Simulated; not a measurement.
# C3N4: a trial structure relaxed, part 3 of 4

The task: take a trial cell of C3N4 to zero force and stress.

DFT PBE, scalar-relativistic, plane waves, PAW.

### 5 Spin check on a coarse mesh

Contents of input.yaml:

```yaml
crystal:
  lattice:
    - [0.0, 3.7649952012, 3.7649952012]
    - [3.7649952012, 0.0, 3.7649952012]
    - [3.7649952012, 3.7649952012, 0.0]
  atoms:
    - { symbol: C, position: [0.5, 0.0, 0.5], spin: 1.0 }
    - { symbol: C, position: [0.5, 0.0, 0.0], spin: 1.0 }
    - { symbol: C, position: [0.0, 0.0, 0.5], spin: 1.0 }
    - { symbol: C, position: [0.0, 0.5, 0.0], spin: 1.0 }
    - { symbol: C, position: [0.0, 0.5, 0.5], spin: 1.0 }
    - { symbol: C, position: [0.5, 0.5, 0.0], spin: 1.0 }
    - { symbol: "N", position: [0.8564913929, 0.4305258214, 0.8564913929], spin: 1.0 }
    - { symbol: "N", position: [0.1435086071, 0.1435086071, 0.1435086071], spin: 1.0 }
    - { symbol: "N", position: [0.8564913929, 0.8564913929, 0.8564913929], spin: 1.0 }
    - { symbol: "N", position: [0.5694741786, 0.1435086071, 0.1435086071], spin: 1.0 }
    - { symbol: "N", position: [0.8564913929, 0.8564913929, 0.4305258214], spin: 1.0 }
    - { symbol: "N", position: [0.4305258214, 0.8564913929, 0.8564913929], spin: 1.0 }
    - { symbol: "N", position: [0.1435086071, 0.1435086071, 0.5694741786], spin: 1.0 }
    - { symbol: "N", position: [0.1435086071, 0.5694741786, 0.1435086071], spin: 1.0 }
basis:
  ecutwfc: 420
kpoints:
  mp_grid: { grid: [4, 4, 4] }
hamiltonian:
  xc: pbe
scf:
  occupations: { method: gaussian, width: 0.1 }
  lower_state_search: "off"
output:
  forces: true
  stress: true
  eigenvalues: true
  populations: true
magnetization:
  spin_polarized: true
```

On the command line:

```sh
$ dft run input.yaml --threads 1 --pin off --max-ram 2560MiB --backend cpu --events-out ev --progress --plain --runs-dir out
```

Output (excerpt; [...] marks lines left out):

```text
[...]
SCF converged after 18 iterations
Magnetization: -0.0000 μB (32.0000 up, 32.0000 down)
Absolute magnetization: 0.0000 μB (∫|ρ↑−ρ↓|, with the PAW one-centre terms)
Spin contamination: 0.0000 ħ² per cell (⟨S²⟩ above its minimum at these occupations)
[...]
Free energy (F): -4541.221776 eV
[...]
E sigma→0 (E₀):  -4541.215697 eV
Entropy (-TS):   -0.012158 eV (-0.868 meV/atom)
Fermi energy:    9.052532 eV
[...]
     1      C      3.8432     0.0000
     2      C      3.8432     0.0000
     3      C      3.8432     0.0000
     4      C      3.8432     0.0000
     5      C      3.8432     0.0000
     6      N      5.0669    -0.0000
     7      N      5.0669    -0.0000
     8      N      5.0669    -0.0000
     9      N      5.0669    -0.0000
    10      N      5.0669    -0.0000
    11      N      5.0669    -0.0000
    12      N      5.0669    -0.0000
    13      N      5.0669    -0.0000
  spilling = 0.006332 (of n_electrons = 64.000000)
```

It took 11 s on 1 thread of Arm Neoverse V1, shared host; peak memory 0.39 GiB.

By site:

```tsv
atom	Löwdin electrons
C1	3.84
C2	3.84
C3	3.84
C4	3.84
C5	3.84
C6	3.84
N7	5.07
N8	5.07
N9	5.07
N10	5.07
N11	5.07
N12	5.07
N13	5.07
N14	5.07
```

The Löwdin counts miss 0.40 of the 64 electrons, which the atomic orbitals do not span, so they are no charges.

The same cell is solved with trial moments on C and N. The largest site moment that stays is 0.00 μB and the cell's total 0.00 μB. The workflow keeps spin only above 0.25 μB on a site, so the next run goes without spin.

(Continued in part 4 of 4.)
